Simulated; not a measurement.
**F₂H₃SbSi: a spread of methods and bases**

Aim: run F₂H₃SbSi under a spread of inputs, and see what each costs and gives.

Computed with an electronic-structure code, Gaussian basis. Level: the settings change from run to run.

## (1) The molecule

The structure was relaxed beforehand with PBE0-D4 in a triple-zeta def2 set. Sb takes a core potential in def2 sets; no spin-orbit term is included.

SMILES `[F][Sb]([F])[SiH3]`, 7 atoms, charge 0, spin multiplicity 1.

Atoms are counted from 1 here; the program's logs count them from 0.

Bond lengths: F1–Sb2 1.912 Å, Sb2–F3 1.912 Å, Sb2–Si4 2.614 Å, Si4–H5 1.487 Å, Si4–H6 1.487 Å, Si4–H7 1.483 Å. Angles: F1–Sb2–F3 95.3°, F1–Sb2–Si4 92.2°, F3–Sb2–Si4 92.2°, Sb2–Si4–H5 109.0°, Sb2–Si4–H6 109.0°, Sb2–Si4–H7 108.3°, H5–Si4–H6 109.1°, H5–Si4–H7 110.7°, H6–Si4–H7 110.7°.

Geometry (Å):

```xyz
7
charge 0, multiplicity 1
F     0.0076   -1.5863    1.8445
Sb    1.0367   -0.0460    1.3690
F     2.2277   -0.9813    0.2010
Si   -0.5805    0.5502   -0.5966
H     0.0517    1.5957   -1.4448
H    -1.8513    1.0817   -0.0355
H    -0.8306   -0.6819   -1.3835
```

## (2) B2GP-PLYP/def2-TZVPD

Options: atoms shaken by 0.03 Å.

File in.yaml:

```yaml
crystal:
  periodic: [false, false, false]
  atoms:
    - {symbol: F, position_ang: [-0.013415, -1.590139, 1.791311]}
    - {symbol: Sb, position_ang: [1.037379, -0.039533, 1.354731]}
    - {symbol: F, position_ang: [2.268636, -0.970254, 0.272012]}
    - {symbol: Si, position_ang: [-0.571240, 0.562430, -0.578444]}
    - {symbol: H, position_ang: [0.113731, 1.563949, -1.434484]}
    - {symbol: H, position_ang: [-1.852675, 1.056251, -0.028224]}
    - {symbol: H, position_ang: [-0.840965, -0.708905, -1.368371]}
basis:
  gaussian: {orbitals: def2-TZVPD}
hamiltonian: {xc: {name: B2GP-PLYP}}
output: {forces: true}
```

On the command line:

```sh
dft run in.yaml --threads 4 --pin off --events-out ev --progress --plain --max-ram 10444MiB
```

Log (excerpt; [...] marks lines left out):

```text
Functional definition: B2GP-PLYP
  name "B2GP-PLYP"
  cite "Karton, Tarnopolsky, Lamère, Schatz & Martin, J. Phys. Chem. A 112, 12868 (2008) doi:10.1021/jp801805p"
  cite "Becke, Phys. Rev. A 38, 3098 (1988) doi:10.1103/PhysRevA.38.3098"
  cite "Lee, Yang & Parr, Phys. Rev. B 37, 785 (1988) doi:10.1103/PhysRevB.37.785"
[...]
1512 factors; integrals over basis functions are off by at most 6.1e-4 eV
[...]
mean field -19875.97618001 eV, -730.4286521947 hartree, gradient 6.8e-6 eV, S^2 0.000000; 0 other end points of the search recorded, 0 dependent functions left out
11 core orbitals not correlated: weight in the atoms' cores, before any rotation towards them, 1.000 or more for the frozen orbitals, at most 0.000 for the correlated occupied ones
reference -19875.97631897 eV, -730.4286573016 hartree; 18, 18 occupied and 177, 177 virtual orbitals, 1512 factors
second order -30.11331621 eV of doubles, -0.00000000 eV of singles
[...]
Total energy: -19886.81711281 eV, -730.8270491270 hartree
Atom 0 at    -0.013415    -1.590139     1.791311 Å, force     0.069774     0.075847    -0.002447 eV/Å
Atom 1 at     1.037379    -0.039533     1.354731 Å, force    -0.420519     0.232280     0.777438 eV/Å
Atom 2 at     2.268636    -0.970254     0.272012 Å, force     0.406850    -0.336195    -0.501322 eV/Å
Atom 3 at    -0.571240     0.562430    -0.578444 Å, force    -0.144760    -0.760523    -0.714149 eV/Å
Atom 4 at     0.113731     1.563949    -1.434484 Å, force    -0.190740     0.000443     0.070550 eV/Å
Atom 5 at    -1.852675     1.056251    -0.028224 Å, force     0.103405     0.131722    -0.005425 eV/Å
Atom 6 at    -0.840965    -0.708905    -1.368371 Å, force     0.175989     0.656426     0.375354 eV/Å
Dipole moment:    -0.118945     0.686838     0.043002 e Å
```

Run time: 9.5 s. Hardware: 4 threads of Arm Neoverse V2, shared host; peak memory 0.73 GiB.

Largest force 1.053 eV/Å, dipole 3.35 D.

## (3) RPBE/def2-TZVP

File in.yaml:

```yaml
crystal:
  periodic: [false, false, false]
  atoms:
    - {symbol: F, position_ang: [0.007577, -1.586280, 1.844473]}
    - {symbol: Sb, position_ang: [1.036654, -0.046009, 1.369031]}
    - {symbol: F, position_ang: [2.227666, -0.981320, 0.201046]}
    - {symbol: Si, position_ang: [-0.580538, 0.550248, -0.596592]}
    - {symbol: H, position_ang: [0.051655, 1.595668, -1.444790]}
    - {symbol: H, position_ang: [-1.851253, 1.081741, -0.035499]}
    - {symbol: H, position_ang: [-0.830562, -0.681948, -1.383468]}
basis:
  gaussian: {orbitals: def2-TZVP}
hamiltonian: {xc: {name: RPBE}}
output: {forces: true}
```

Launched as before.

Log (excerpt; [...] marks lines left out):

```text
Functional definition: RPBE
  name "RPBE"
  cite "Hammer, Hansen & Nørskov, Phys. Rev. B 59, 7413 (1999) doi:10.1103/PhysRevB.59.7413"
  cite "Perdew, Burke & Ernzerhof, Phys. Rev. Lett. 77, 3865 (1996) doi:10.1103/PhysRevLett.77.3865"
[...]
1079 factors; their error is unknown
[...]
mean field -19902.48457597 eV, -731.4028177784 hartree, gradient 3.1e-5 eV, S^2 0.000000; 0 other end points of the search recorded, 0 dependent functions left out
[...]
reference -19902.48461954 eV, -731.4028193796 hartree; 29, 29 occupied and 138, 138 virtual orbitals, 1079 factors
Total energy: -19902.48461954 eV, -731.4028193796 hartree
Atom 0 at     0.007577    -1.586280     1.844473 Å, force    -0.498844    -0.737466     0.275589 eV/Å
Atom 1 at     1.036654    -0.046009     1.369031 Å, force     0.121017     1.049454     0.549694 eV/Å
Atom 2 at     2.227666    -0.981320     0.201046 Å, force     0.615376    -0.433961    -0.549217 eV/Å
Atom 3 at    -0.580538     0.550248    -0.596592 Å, force    -0.053998     0.055186    -0.052626 eV/Å
Atom 4 at     0.051655     1.595668    -1.444790 Å, force     0.067859     0.152691    -0.144894 eV/Å
Atom 5 at    -1.851253     1.081741    -0.035499 Å, force    -0.199140     0.080493     0.052822 eV/Å
Atom 6 at    -0.830562    -0.681948    -1.383468 Å, force    -0.052269    -0.166397    -0.131367 eV/Å
Dipole moment:    -0.080624     0.587432     0.107355 e Å
```

Run time: 1.1 s. Hardware: 4 threads of Arm Neoverse V2, shared host.

Largest force 1.191 eV/Å, dipole 2.89 D.

## (4) SPW92/x2c-TZVPPall

Set apart from the defaults: a grid of angular degree 11, finite nuclei.

in.yaml: that of step 3 with these lines changed.

```diff
@@ -11,4 +11,4 @@
 basis:
-  gaussian: {orbitals: def2-TZVP}
-hamiltonian: {xc: {name: RPBE}}
+  gaussian: {orbitals: x2c-TZVPPall, final_grid: {core_spheres: 5, valence_spheres: 4, degree: 11}, nuclear_model: gaussian}
+hamiltonian: {xc: {name: SPW92}}
 output: {forces: true}
```

The command is unchanged.

Log (excerpt; [...] marks lines left out):

```text
Functional definition: SPW92
  name "SPW92"
  cite "Dirac, Proc. Camb. Phil. Soc. 26, 376 (1930) doi:10.1017/S0305004100016108"
  cite "Slater, Phys. Rev. 81, 385 (1951) doi:10.1103/PhysRev.81.385"
  cite "Perdew & Wang, Phys. Rev. B 45, 13244 (1992) doi:10.1103/PhysRevB.45.13244"
[...]
1274 factors; their error is unknown
[...]
mean field -189500.91269788 eV, -6964.0300933151 hartree, gradient 8.5e-6 eV, S^2 0.000000; 0 other end points of the search recorded, 0 dependent functions left out
[...]
reference -189500.91273141 eV, -6964.0300945472 hartree; 43, 43 occupied and 163, 163 virtual orbitals, 1274 factors
Total energy: -189500.91273141 eV, -6964.0300945472 hartree
Relativity: scalar
Atom 0 at     0.007577    -1.586280     1.844473 Å, force    -0.247234     0.236296    -0.051407 eV/Å
Atom 1 at     1.036654    -0.046009     1.369031 Å, force     0.234324    -0.317739     0.199483 eV/Å
Atom 2 at     2.227666    -0.981320     0.201046 Å, force    -0.069021     0.284593    -0.183751 eV/Å
Atom 3 at    -0.580538     0.550248    -0.596592 Å, force     0.143719    -0.162662     0.134107 eV/Å
Atom 4 at     0.051655     1.595668    -1.444790 Å, force     0.065275     0.077846    -0.103489 eV/Å
Atom 5 at    -1.851253     1.081741    -0.035499 Å, force    -0.135966     0.023414     0.045366 eV/Å
Atom 6 at    -0.830562    -0.681948    -1.383468 Å, force     0.008903    -0.141748    -0.040308 eV/Å
Dipole moment:    -0.108820     0.610947     0.077920 e Å
```

Wall time 1.4 s (4 threads of Arm Neoverse V2, shared host); peak memory 0.45 GiB.

Largest force 0.442 eV/Å, dipole 3.00 D.

## (5) PBE0-DH/def2-mTZVPP

Options: a grid of angular degree 11.

in.yaml: that of step 4 with these lines changed.

```diff
@@ -11,4 +11,4 @@
 basis:
-  gaussian: {orbitals: x2c-TZVPPall, final_grid: {core_spheres: 5, valence_spheres: 4, degree: 11}, nuclear_model: gaussian}
-hamiltonian: {xc: {name: SPW92}}
+  gaussian: {orbitals: def2-mTZVPP, final_grid: {core_spheres: 5, valence_spheres: 4, degree: 11}}
+hamiltonian: {xc: {name: PBE0-DH}}
 output: {forces: true}
```

The command is unchanged.

Log (excerpt; [...] marks lines left out):

```text
Functional definition: PBE0-DH
  name "PBE0-DH"
  cite "Brémond & Adamo, J. Chem. Phys. 135, 024106 (2011) doi:10.1063/1.3604569"
  cite "Perdew, Burke & Ernzerhof, Phys. Rev. Lett. 77, 3865 (1996) doi:10.1103/PhysRevLett.77.3865"
[...]
1230 factors; integrals over basis functions are off by at most 1.0e-3 eV
[...]
mean field -19886.72376882 eV, -730.8236187987 hartree, gradient 8.1e-6 eV, S^2 0.000000; 0 other end points of the search recorded, 0 dependent functions left out
11 core orbitals not correlated: weight in the atoms' cores, before any rotation towards them, 1.000 or more for the frozen orbitals, at most 0.000 for the correlated occupied ones
reference -19886.72379211 eV, -730.8236196544 hartree; 18, 18 occupied and 97, 97 virtual orbitals, 1230 factors
second order -23.49908488 eV of doubles, -0.00000000 eV of singles
[...]
Total energy: -19889.66117772 eV, -730.9315665846 hartree
Atom 0 at     0.007577    -1.586280     1.844473 Å, force    -0.263972    -0.107592     0.043179 eV/Å
Atom 1 at     1.036654    -0.046009     1.369031 Å, force     0.107039     0.201186     0.219148 eV/Å
Atom 2 at     2.227666    -0.981320     0.201046 Å, force     0.137132     0.001912    -0.253709 eV/Å
Atom 3 at    -0.580538     0.550248    -0.596592 Å, force    -0.077774    -0.044699    -0.121905 eV/Å
Atom 4 at     0.051655     1.595668    -1.444790 Å, force    -0.057642    -0.104809     0.075721 eV/Å
Atom 5 at    -1.851253     1.081741    -0.035499 Å, force     0.117625    -0.057198    -0.053794 eV/Å
Atom 6 at    -0.830562    -0.681948    -1.383468 Å, force     0.037593     0.111200     0.091360 eV/Å
Dipole moment:    -0.132749     0.658112     0.062950 e Å
```

Run time: 2.2 s. Hardware: 4 threads of Arm Neoverse V2, shared host; peak memory 0.46 GiB.

Largest force 0.316 eV/Å, dipole 3.24 D.

## (6) SPW92/def2-SVPD

Set apart from the defaults: charge +1, multiplicity 2.

in.yaml: that of step 5 with these lines changed.

```diff
@@ -11,4 +11,6 @@
 basis:
-  gaussian: {orbitals: def2-mTZVPP, final_grid: {core_spheres: 5, valence_spheres: 4, degree: 11}}
-hamiltonian: {xc: {name: PBE0-DH}}
+  gaussian: {orbitals: def2-SVPD}
+total_charge: 1
+magnetization: {spin_polarized: true, initial_magnetization: 1}
+hamiltonian: {xc: {name: SPW92}}
 output: {forces: true}
```

Same command.

Log (excerpt; [...] marks lines left out):

```text
Functional definition: SPW92
  name "SPW92"
  cite "Dirac, Proc. Camb. Phil. Soc. 26, 376 (1930) doi:10.1017/S0305004100016108"
  cite "Slater, Phys. Rev. 81, 385 (1951) doi:10.1103/PhysRev.81.385"
  cite "Perdew & Wang, Phys. Rev. B 45, 13244 (1992) doi:10.1103/PhysRevB.45.13244"
[...]
1154 factors; their error is unknown
[...]
mean field -19806.48635105 eV, -727.8749480824 hartree, gradient 3.8e-5 eV, S^2 0.750963; 2 other end points of the search recorded, 0 dependent functions left out
[...]
reference -19806.48639313 eV, -727.8749496290 hartree; 29, 28 occupied and 97, 98 virtual orbitals, 1154 factors
Total energy: -19806.48639313 eV, -727.8749496290 hartree
Atom 0 at     0.007577    -1.586280     1.844473 Å, force    -0.006854     0.080417     0.049050 eV/Å
Atom 1 at     1.036654    -0.046009     1.369031 Å, force     0.412590    -0.353811     0.427111 eV/Å
Atom 2 at     2.227666    -0.981320     0.201046 Å, force     0.019253     0.087473     0.029655 eV/Å
Atom 3 at    -0.580538     0.550248    -0.596592 Å, force    -1.236277     0.540889    -1.471492 eV/Å
Atom 4 at     0.051655     1.595668    -1.444790 Å, force     0.569245     0.197859     0.165568 eV/Å
Atom 5 at    -1.851253     1.081741    -0.035499 Å, force    -0.047486     0.031166     0.622273 eV/Å
Atom 6 at    -0.830562    -0.681948    -1.383468 Å, force     0.289529    -0.583993     0.177834 eV/Å
Dipole moment:    -0.425523     0.875542    -0.252636 e Å
```

It took 1.2 s on 4 threads of Arm Neoverse V2, shared host.

Largest force 1.997 eV/Å, ⟨S²⟩ 0.751.

## (7) wB97X-V/def2-TZVP

in.yaml: that of step 6 with these lines changed.

```diff
@@ -11,6 +11,4 @@
 basis:
-  gaussian: {orbitals: def2-SVPD}
-total_charge: 1
-magnetization: {spin_polarized: true, initial_magnetization: 1}
-hamiltonian: {xc: {name: SPW92}}
+  gaussian: {orbitals: def2-TZVP}
+hamiltonian: {xc: {name: wB97X-V}}
 output: {forces: true}
```

Same command.

Log (excerpt; [...] marks lines left out):

```text
Functional definition: wB97X-V
  name "wB97X-V"
  cite "Mardirossian & Head-Gordon, Phys. Chem. Chem. Phys. 16, 9904 (2014) doi:10.1039/C3CP54374A"
  cite "Becke, J. Chem. Phys. 107, 8554 (1997) doi:10.1063/1.475007"
  cite "Vydrov & Van Voorhis, J. Chem. Phys. 133, 244103 (2010) doi:10.1063/1.3521275"
[...]
      + integral(e_c_pw_opposite_spin*poly(b97_u_opposite, cos0, cos1)) + vv10(b, c)
1132 factors; their error is unknown
251 factors; integrals over basis functions are off by at most 1.2e-5 eV
[...]
mean field -19898.57457850 eV, -731.2591280218 hartree, gradient 2.1e-5 eV, S^2 0.000000; 0 other end points of the search recorded, 0 dependent functions left out
[...]
reference -19898.57457639 eV, -731.2591279440 hartree; 29, 29 occupied and 138, 138 virtual orbitals, 1132 factors
Total energy: -19898.57457639 eV, -731.2591279440 hartree
Atom 0 at     0.007577    -1.586280     1.844473 Å, force     0.011028     0.016885    -0.015174 eV/Å
Atom 1 at     1.036654    -0.046009     1.369031 Å, force    -0.077695     0.012066    -0.100670 eV/Å
Atom 2 at     2.227666    -0.981320     0.201046 Å, force    -0.022132     0.007735     0.009371 eV/Å
Atom 3 at    -0.580538     0.550248    -0.596592 Å, force     0.052510    -0.024534     0.061852 eV/Å
Atom 4 at     0.051655     1.595668    -1.444790 Å, force    -0.018270    -0.035186     0.027546 eV/Å
Atom 5 at    -1.851253     1.081741    -0.035499 Å, force     0.041088    -0.019242    -0.016422 eV/Å
Atom 6 at    -0.830562    -0.681948    -1.383468 Å, force     0.013470     0.042277     0.033497 eV/Å
Dipole moment:    -0.122211     0.658556     0.077360 e Å
```

Wall time 4 s (4 threads of Arm Neoverse V2, shared host); peak memory 0.49 GiB.

Largest force 0.128 eV/Å, dipole 3.24 D.

## (8) BLYP/x2c-TZVPPall

Options: charge -1, multiplicity 2, restricted open-shell orbitals, atoms shaken by 0.03 Å, D3(BJ) with three-body dispersion.

File in.yaml:

```yaml
crystal:
  periodic: [false, false, false]
  atoms:
    - {symbol: F, position_ang: [0.000172, -1.584020, 1.850751]}
    - {symbol: Sb, position_ang: [1.011152, -0.040858, 1.394623]}
    - {symbol: F, position_ang: [2.252789, -0.961892, 0.258151]}
    - {symbol: Si, position_ang: [-0.515215, 0.589670, -0.587356]}
    - {symbol: H, position_ang: [0.008192, 1.565192, -1.464079]}
    - {symbol: H, position_ang: [-1.850111, 1.115171, -0.000405]}
    - {symbol: H, position_ang: [-0.798482, -0.632312, -1.361207]}
basis:
  gaussian: {orbitals: x2c-TZVPPall}
total_charge: -1
magnetization: {spin_polarized: false, initial_magnetization: 1}
hamiltonian: {xc: {name: BLYP}, dispersion: d3bjatm}
output: {forces: true}
```

The command is unchanged.

Log (excerpt; [...] marks lines left out):

```text
Functional definition: BLYP
  name "BLYP"
  cite "Becke, Phys. Rev. A 38, 3098 (1988) doi:10.1103/PhysRevA.38.3098"
  cite "Lee, Yang & Parr, Phys. Rev. B 37, 785 (1988) doi:10.1103/PhysRevB.37.785"
[...]
1274 factors; their error is unknown
[...]
mean field -189745.37577618 eV, -6973.0139457397 hartree, gradient 6.6e-7 eV, S^2 0.750000; 7 other end points of the search recorded, 0 dependent functions left out
[...]
reference -189745.37610683 eV, -6973.0139578906 hartree; 44, 43 occupied and 162, 163 virtual orbitals, 1274 factors
Total energy: -189745.71386282 eV, -6973.0263701944 hartree
Relativity: scalar
Atom 0 at     0.000172    -1.584020     1.850751 Å, force    -1.068194    -3.324314     0.366069 eV/Å
Atom 1 at     1.011152    -0.040858     1.394623 Å, force    -0.124051     5.229829     1.410356 eV/Å
Atom 2 at     2.252789    -0.961892     0.258151 Å, force     1.484204    -2.270713    -1.492863 eV/Å
Atom 3 at    -0.515215     0.589670    -0.587356 Å, force    -0.613028    -0.726806     2.023470 eV/Å
Atom 4 at     0.008192     1.565192    -1.464079 Å, force     0.269159     1.344023    -1.332638 eV/Å
Atom 5 at    -1.850111     1.115171    -0.000405 Å, force     0.245074     0.032466    -0.641271 eV/Å
Atom 6 at    -0.798482    -0.632312    -1.361207 Å, force    -0.193165    -0.284485    -0.333123 eV/Å
Dipole moment:     0.150360     0.260812     0.283998 e Å
```

It took 8 s on 4 threads of Arm Neoverse V2, shared host; peak memory 0.57 GiB.

Largest force 5.418 eV/Å.

## (9) RPBE/x2c-TZVPPall

This run has the search for lower states set to light.

File in.yaml:

```yaml
crystal:
  periodic: [false, false, false]
  atoms:
    - {symbol: F, position_ang: [0.007577, -1.586280, 1.844473]}
    - {symbol: Sb, position_ang: [1.036654, -0.046009, 1.369031]}
    - {symbol: F, position_ang: [2.227666, -0.981320, 0.201046]}
    - {symbol: Si, position_ang: [-0.580538, 0.550248, -0.596592]}
    - {symbol: H, position_ang: [0.051655, 1.595668, -1.444790]}
    - {symbol: H, position_ang: [-1.851253, 1.081741, -0.035499]}
    - {symbol: H, position_ang: [-0.830562, -0.681948, -1.383468]}
basis:
  gaussian: {orbitals: x2c-TZVPPall}
hamiltonian: {xc: {name: RPBE}}
scf: {lower_state_search: light}
output: {forces: true}
```

The command is unchanged.

Log (excerpt; [...] marks lines left out):

```text
Functional definition: RPBE
  name "RPBE"
  cite "Hammer, Hansen & Nørskov, Phys. Rev. B 59, 7413 (1999) doi:10.1103/PhysRevB.59.7413"
  cite "Perdew, Burke & Ernzerhof, Phys. Rev. Lett. 77, 3865 (1996) doi:10.1103/PhysRevLett.77.3865"
[...]
1274 factors; their error is unknown
[...]
mean field -189737.17457862 eV, -6972.7125572880 hartree, gradient 1.5e-5 eV, S^2 0.000000; 0 other end points of the search recorded, 0 dependent functions left out
[...]
reference -189737.17461338 eV, -6972.7125585658 hartree; 43, 43 occupied and 163, 163 virtual orbitals, 1274 factors
Total energy: -189737.17461338 eV, -6972.7125585658 hartree
Relativity: scalar
Atom 0 at     0.007577    -1.586280     1.844473 Å, force    -0.512742    -0.763097     0.277228 eV/Å
Atom 1 at     1.036654    -0.046009     1.369031 Å, force     0.122359     1.096213     0.568712 eV/Å
Atom 2 at     2.227666    -0.981320     0.201046 Å, force     0.628722    -0.452168    -0.567735 eV/Å
Atom 3 at    -0.580538     0.550248    -0.596592 Å, force    -0.054140     0.053497    -0.053450 eV/Å
Atom 4 at     0.051655     1.595668    -1.444790 Å, force     0.059220     0.143764    -0.140159 eV/Å
Atom 5 at    -1.851253     1.081741    -0.035499 Å, force    -0.189820     0.076410     0.044265 eV/Å
Atom 6 at    -0.830562    -0.681948    -1.383468 Å, force    -0.053599    -0.154619    -0.128861 eV/Å
Dipole moment:    -0.079081     0.581582     0.107289 e Å
```

Run time: 1.8 s. Hardware: 4 threads of Arm Neoverse V2, shared host; peak memory 0.28 GiB.

Largest force 1.241 eV/Å, dipole 2.87 D.

## (10) All runs side by side

```tsv
level	charge	multiplicity	geometry	functions	energy (eV)	time
B2GP-PLYP/def2-TZVPD	0	1	shaken	206	-19886.817	9.5 s
RPBE/def2-TZVP	0	1	relaxed	167	-19902.485	1.1 s
SPW92/x2c-TZVPPall	0	1	relaxed	206	-189500.913	1.4 s
PBE0-DH/def2-mTZVPP	0	1	relaxed	126	-19889.661	2.2 s
SPW92/def2-SVPD	1	2	relaxed	126	-19806.486	1.2 s
wB97X-V/def2-TZVP	0	1	relaxed	167	-19898.575	4 s
BLYP/x2c-TZVPPall	-1	2	shaken	206	-189745.714	8 s
RPBE/x2c-TZVPPall	0	1	relaxed	206	-189737.175	1.8 s
```

## (11) What came out

| quantity | value |
| --- | --- |
| runs | 8 |
| quickest | RPBE/def2-TZVP, 1.1 s |
| slowest | B2GP-PLYP/def2-TZVPD, 9.5 s |
| spread of total energies, same state and geometry | 169847.5 eV |
| dipole, same state and geometry | 2.87 to 3.24 D |

In words: B2GP-PLYP/def2-TZVPD took 8 times as long as RPBE/def2-TZVP. The jobs differ in tasks and options as well as level. The totals spread over 169848 eV; they can't be compared across methods or bases. Some of these runs are scalar-relativistic and others not, which shifts the totals of all-electron atoms past neon by eV; core potentials, where a basis has them, take the core out of the total altogether. At the PBE0-D4/def2-TZVP geometry and in the same state, runs without warnings or point charges leave forces up to 1.24 eV/Å (RPBE/x2c-TZVPPall). At that geometry and state the dipole changes by 13 % between the lowest and highest value.
